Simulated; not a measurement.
**Sc2In (P6_3/mmc): convergence test of the k-point mesh from a Python script**

The task is a convergence test of the k-point mesh, for Sc2In (P6_3/mmc).

Computed with an electronic-structure code through its Python package. Level of theory: DFT r2SCAN, plane waves, PAW.

## (1) The structure

The structure is hexagonal, space group P6_3/mmc (No. 194). The conventional cell has a = 5.043 Å, b = 5.043 Å, c = 6.302 Å, α = 90.00°, β = 90.00°, γ = 120.00°. Sc (site symmetry -3m) is surrounded by 8 Sc at 3.15 to 3.31 Å and 6 In at 3.31 Å. Sc (site symmetry -6m2) is surrounded by 5 In at 2.91 to 3.15 Å and 6 Sc at 3.31 Å. Around In (site symmetry -6m2) lie 11 Sc at 2.91 to 3.31 Å.

No structure file is read: the coordinates are typed or built in the script.

## (2) The code

Input file kconv_sc2in.py:

```python
# -*- coding: utf-8 -*-
import warnings

import dft as az


def main():
    warnings.simplefilter('ignore', az.DeckWarning)

    lattice = az.Lattice.of(
        (5.043044, 0.0, 0.0),
        (-2.521522, 4.367404, 0.0),
        (0.0, 0.0, 6.302265),
    )
    sites = [
        ('Sc', (0.0, 0.0, 0.0)),
        ('Sc', (0.0, 0.0, 0.5)),
        ('Sc', (1 / 3, 2 / 3, 0.75)),
        ('Sc', (2 / 3, 1 / 3, 0.25)),
        ('In', (1 / 3, 2 / 3, 0.25)),
        ('In', (2 / 3, 1 / 3, 0.75)),
    ]
    crystal = az.Crystal(lattice=lattice)
    for symbol, position in sites:
        crystal = crystal.atom(symbol, position)

    calculation = (
        crystal.calculation()
        .functional('r2scan')
        .basis(500, xc_grid=1)
        .occupations('Fermi-Dirac', width=0.1)
        .mixing('anderson', beta=0.1)
        .scf(tolerance=1e-09, max_iterations=150)
    )

    rows = []
    for value in [(2, 2, 1), (3, 3, 2), (4, 4, 3), (5, 5, 4), (6, 6, 5)]:
        rep = calculation.kpoints(*value).run().report
        rows.append((value, rep['free_energy_ev'] / len(rep['lattice']['sites']), rep['n_iterations'], rep['n_kpoints']))

    print('        mesh   F/atom (eV)    iterations      k-points')
    for row in rows:
        print(f'{str(row[0]):>12s}  {row[1]:12.5f}  {row[2]:12d}  {row[3]:12d}')

    for row in rows[:-1]:
        shift = 1000 * (row[1] - rows[-1][1])
        print(f'{row[0]}: {shift:+.2f} meV/atom' + ('  (within 1 meV)' if abs(shift) < 1 else ''))


if __name__ == '__main__':
    main()
```

## (3) The calls as engine input

The package turns the script's settings into the engine's input (first run):

```yaml
crystal:
  lattice:
    - [5.043044, 0.0, 0.0]
    - [-2.521522, 4.367404, 0.0]
    - [0.0, 0.0, 6.302265]
  atoms:
    - { symbol: Sc, position: [0.0, 0.0, 0.0] }
    - { symbol: Sc, position: [0.0, 0.0, 0.5] }
    - { symbol: Sc, position: [0.3333333333333333, 0.6666666666666666, 0.75] }
    - { symbol: Sc, position: [0.6666666666666666, 0.3333333333333333, 0.25] }
    - { symbol: In, position: [0.3333333333333333, 0.6666666666666666, 0.25] }
    - { symbol: In, position: [0.6666666666666666, 0.3333333333333333, 0.75] }
basis:
  ecutwfc: 500.0
  xc_grid: 1
kpoints:
  mp_grid:
    grid: [2, 2, 1]
hamiltonian:
  xc: r2scan
scf:
  max_iter: 150
  convergence:
    dr2_threshold: 1.0e-09
  mixing:
    algorithm: anderson
    beta: 0.1
  occupations:
    method: fermi_dirac
    width: 0.1
```

## (4) The run

The run is started by

```sh
$ python kconv_sc2in.py
```

Output:

```text
        mesh   F/atom (eV)    iterations      k-points
   (2, 2, 1)   -3298.06231            18             2
   (3, 3, 2)   -3298.16163            17             6
   (4, 4, 3)   -3298.16077            18             8
   (5, 5, 4)   -3298.15935            18            15
   (6, 6, 5)   -3298.15857            19            21
(2, 2, 1): +96.27 meV/atom
(3, 3, 2): -3.06 meV/atom
(4, 4, 3): -2.20 meV/atom
(5, 5, 4): -0.78 meV/atom  (within 1 meV)
```

It took 44 s on 1 thread of Arm Neoverse V2, shared host; peak memory 0.55 GiB.

## (5) Inputs of later runs

The engine's inputs for some of the other runs:

Run 2, against run 1:

```diff
@@ -18 +18 @@
-    grid: [2, 2, 1]
+    grid: [3, 3, 2]
```

Run 3, against run 1:

```diff
@@ -18 +18 @@
-    grid: [2, 2, 1]
+    grid: [4, 4, 3]
```

Run 5, against run 1:

```diff
@@ -18 +18 @@
-    grid: [2, 2, 1]
+    grid: [6, 6, 5]
```

## (6) The runs side by side

From the records of these 5 runs:

```tsv
run	k mesh	energy from run 5 (meV/atom)	SCF cycles	CPU time (s)
1	[2, 2, 1]	96.27	18	2.7
2	[3, 3, 2]	-3.06	17	5.1
3	[4, 4, 3]	-2.20	18	7
4	[5, 5, 4]	-0.78	18	12
5	[6, 6, 5]	0.00	19	17
```

Energies are free energies F = E - TS of the smeared occupations. 

## (7) Summary of results

```
                              quantity           value
                         runs compared               5
       last run but one, from the last  -0.78 meV/atom
within 5 meV/atom of the last run from       [3, 3, 2]
```

From 5×5×4 on it stays within 1 meV an atom of the value at 6×6×5; the first row (2×2×1) is off by 96.3 meV and the last but one by 0.78 meV. That rests on few rows after larger swings, so the series isn't shown to be converged. This holds for F at a smearing of 0.1 eV; a narrower one needs a denser mesh. It goes up and down, since the sum over k-points isn't variational. The last run costs about 6.3 times the first. Reading the output:
- xc_grid=1 is under the default for a meta-GGA and makes forces and stresses depend on the grid.
- The structure comes from a database of computed cells and needn't be a stable or known phase.
- Shifts are counted from the finest mesh, which is itself no proven limit.
